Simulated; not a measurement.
What does this script print? It uses an electronic-structure code, Python API.

The script, `sc3pbc_convert.py`:
```python
# -*- coding: utf-8 -*-
"""Chain to YAML and back, for Sc3PbC."""

from pathlib import Path
import logging
import sys

import dft as az

logging.basicConfig(stream=sys.stdout, format="%(name)s: %(message)s")
logger = logging.getLogger("run")
logger.setLevel(logging.INFO)


def main():
    lattice = az.Lattice.of(
        (4.554072, 0.0, 0.0),
        (0.0, 4.554072, 0.0),
        (0.0, 0.0, 4.554072),
    )
    sites = [
        ("Sc", (0.0, 0.5, 0.5)),
        ("Sc", (0.5, 0.5, 0.0)),
        ("Sc", (0.5, 0.0, 0.5)),
        ("Pb", (0.0, 0.0, 0.0)),
        ("C", (0.5, 0.5, 0.5)),
    ]
    cell = az.Crystal(lattice=lattice)
    for symbol, position in sites:
        cell = cell.atom(symbol, position)

    calculation = cell.calculation()
    calculation = calculation.scf(tolerance=1e-07)
    calculation = calculation.occupations("gaussian")
    calculation = calculation.kpoints(spacing=0.52).basis(20 * az.Ry, xc_grid=2)
    calculation = calculation.functional("lda")
    calculation = calculation.relax(force_tolerance=0.005)
    Path("written.yaml").write_text(calculation.to_yaml())
    back = az.Calculation.from_yaml("written.yaml")
    print(back.to_python())
    print("same input:", back.to_yaml() == calculation.to_yaml())


if __name__ == "__main__":
    main()
```

`python sc3pbc_convert.py` gives:
```text
(
    az.Lattice.of(((4.554072, 0.0, 0.0), (0.0, 4.554072, 0.0), (0.0, 0.0, 4.554072)))
    .atom("Sc", (0.0, 0.5, 0.5))
    .atom("Sc", (0.5, 0.5, 0.0))
    .atom("Sc", (0.5, 0.0, 0.5))
    .atom("Pb", (0.0, 0.0, 0.0))
    .atom("C", (0.5, 0.5, 0.5))
    .calculation()
    .basis(cutoff=272.11386245988, xc_grid=2)
    .kpoints(spacing=0.52)
    .functional("lda")
    .scf(tolerance=1e-07)
    .occupations(method="gaussian")
    .relax(force_tolerance=0.005)
)

same input: True
```

File `written.yaml` afterwards:
```yaml
crystal:
  lattice:
    - [4.554072, 0.0, 0.0]
    - [0.0, 4.554072, 0.0]
    - [0.0, 0.0, 4.554072]
  atoms:
    - { symbol: Sc, position: [0.0, 0.5, 0.5] }
    - { symbol: Sc, position: [0.5, 0.5, 0.0] }
    - { symbol: Sc, position: [0.5, 0.0, 0.5] }
    - { symbol: Pb, position: [0.0, 0.0, 0.0] }
    - { symbol: C, position: [0.5, 0.5, 0.5] }
basis:
  ecutwfc: 272.11386245988
  xc_grid: 2
kpoints:
  mp_grid:
    kspacing: 0.52
hamiltonian:
  xc: lda
scf:
  convergence:
    dr2_threshold: 1.0e-07
  occupations:
    method: gaussian
relax:
  f_tol: 0.005
```

The input is only written out: it wasn't run, and its settings aren't tested. The structure comes from a database and needn't be a stable phase.

(A comment or docstring line of the script was reworded after the run, the code is as it ran.)

Run time: the run behind this (5 atoms in its input) took 0.3 s of wall time on one thread of Arm Neoverse V2. The host was shared with other jobs. The program was a development build.
